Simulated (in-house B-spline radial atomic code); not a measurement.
# Ge⁴⁺: ionisation energy by several methods

How far do functionals differ on the ionisation energy of Ge⁴⁺? Each run solves Ge⁴⁺ and then the next ion ([Ar] 3d9).

Method: non-relativistic, several functionals, spin-polarised; spherical all-electron atom at the radial basis limit. Code: in-house B-spline radial atomic code version 1.

## 1. Starting point

```
element       : germanium (Z = 32)
charge        : +4
electrons     : 28
configuration : [Ar] 3d10
nucleus       : point
```

The outer shells:

[Ar] 3d10
```
[Ar] core
3d [↑↓][↑↓][↑↓][↑↓][↑↓]
```

Where spins are not typed, each open shell is filled with up spins first.

## 2. OLYP, a GGA

Settings of the run:

```ini
Z = 32
electrons = 28.0
configuration = [Ar] 3d10
hamiltonian = nr
method = optx,lyp
spin_polarised = True
```

## 3. SCAN, a meta-GGA

Settings of the run:

```ini
Z = 32
electrons = 28.0
configuration = [Ar] 3d10
hamiltonian = nr
method = scan,scan
spin_polarised = True
```

## 4. LDA (VWN5)

Settings of the run:

```ini
Z = 32
electrons = 28.0
configuration = [Ar] 3d10
hamiltonian = nr
method = lda,vwn
spin_polarised = True
```

## 5. TPSS, a meta-GGA

Settings of the run:

```ini
Z = 32
electrons = 28.0
configuration = [Ar] 3d10
hamiltonian = nr
method = tpss,tpss
spin_polarised = True
```

## 6. BP86, a GGA

Settings of the run:

```ini
Z = 32
electrons = 28.0
configuration = [Ar] 3d10
hamiltonian = nr
method = b88,p86
spin_polarised = True
```

## 7. r2SCAN, a meta-GGA

Settings of the run:

```ini
Z = 32
electrons = 28.0
configuration = [Ar] 3d10
hamiltonian = nr
method = r2scan
spin_polarised = True
```

## 8. LDA (PW92)

Settings of the run:

```ini
Z = 32
electrons = 28.0
configuration = [Ar] 3d10
hamiltonian = nr
method = lda,pw
spin_polarised = True
```

## 9. M06-L, a meta-GGA

Settings of the run:

```ini
Z = 32
electrons = 28.0
configuration = [Ar] 3d10
hamiltonian = nr
method = m06l
spin_polarised = True
```

## 10. revTPSS, a meta-GGA

Settings of the run:

```ini
Z = 32
electrons = 28.0
configuration = [Ar] 3d10
hamiltonian = nr
method = revtpss,revtpss
spin_polarised = True
```

Q: The tabulated ionisation energy is 90.5 ± 0.019 eV (measured; NIST Atomic Spectra Database). What does each method give, and which comes nearest?

**Answer**, as computed:

| method | rung | total energy (hartree) | ΔSCF (eV) | −ε highest (eV) | ΔSCF less tabulated (eV) |
| --- | --- | --- | --- | --- | --- |
| LDA (VWN5) | LDA | -2069.9868 | 91.567 | 78.909 (3d up) | +1.067 |
| LDA (PW92) | LDA | -2069.9740 | 91.556 | 78.900 (3d up) | +1.056 |
| OLYP | GGA | -2073.8129 | 91.647 | 78.964 (3d up) | +1.147 |
| BP86 | GGA | -2073.4246 | 91.266 | 78.604 (3d up) | +0.766 |
| SCAN | meta-GGA | -2073.3410 | 91.675 | 79.119 (3d up) | +1.175 |
| TPSS | meta-GGA | -2073.1600 | 91.098 | 78.455 (3d up) | +0.598 |
| r2SCAN | meta-GGA | -2073.1639 | 91.716 | 79.152 (3d up) | +1.216 |
| M06-L | meta-GGA | -2073.1778 | 91.516 | 78.928 (3d up) | +1.016 |
| revTPSS | meta-GGA | -2072.6287 | 90.973 | 78.341 (3d up) | +0.473 |

What this shows: The tabulated ionisation energy is 90.5 ± 0.019 eV (measured; NIST Atomic Spectra Database). revTPSS comes nearest (+0.473 eV) and r2SCAN is farthest (+1.216 eV, 1.3 %). Mean absolute error by rung (exchange-only levels left out): LDA 1.06 eV, GGA 0.96 eV, meta-GGA 0.90 eV. These runs lack relativity altogether, which can outweigh the gaps between the methods, so the nearest may be so by luck. These runs leave out relativity, which matters at this nuclear charge. Open shells are averaged (over orientations, and over spins where the run is restricted), while tables refer to the lowest levels. For the semilocal functionals minus the highest level recovers only 86 % of their own ΔSCF value, a mark of self-interaction.

Members of this set that are not shown: 12 used exact exchange with fractional occupations of an open shell, which is unsound here.

**Sources of the measured values.**

From NIST Atomic Spectra Database: ionisation energy of Ge⁴⁺ 90.5 ± 0.019 eV.

Time and hardware: 9 timed runs behind this took 0.13 to 0.3 s of wall time each (median 0.25 s), on one thread (processor not recorded).
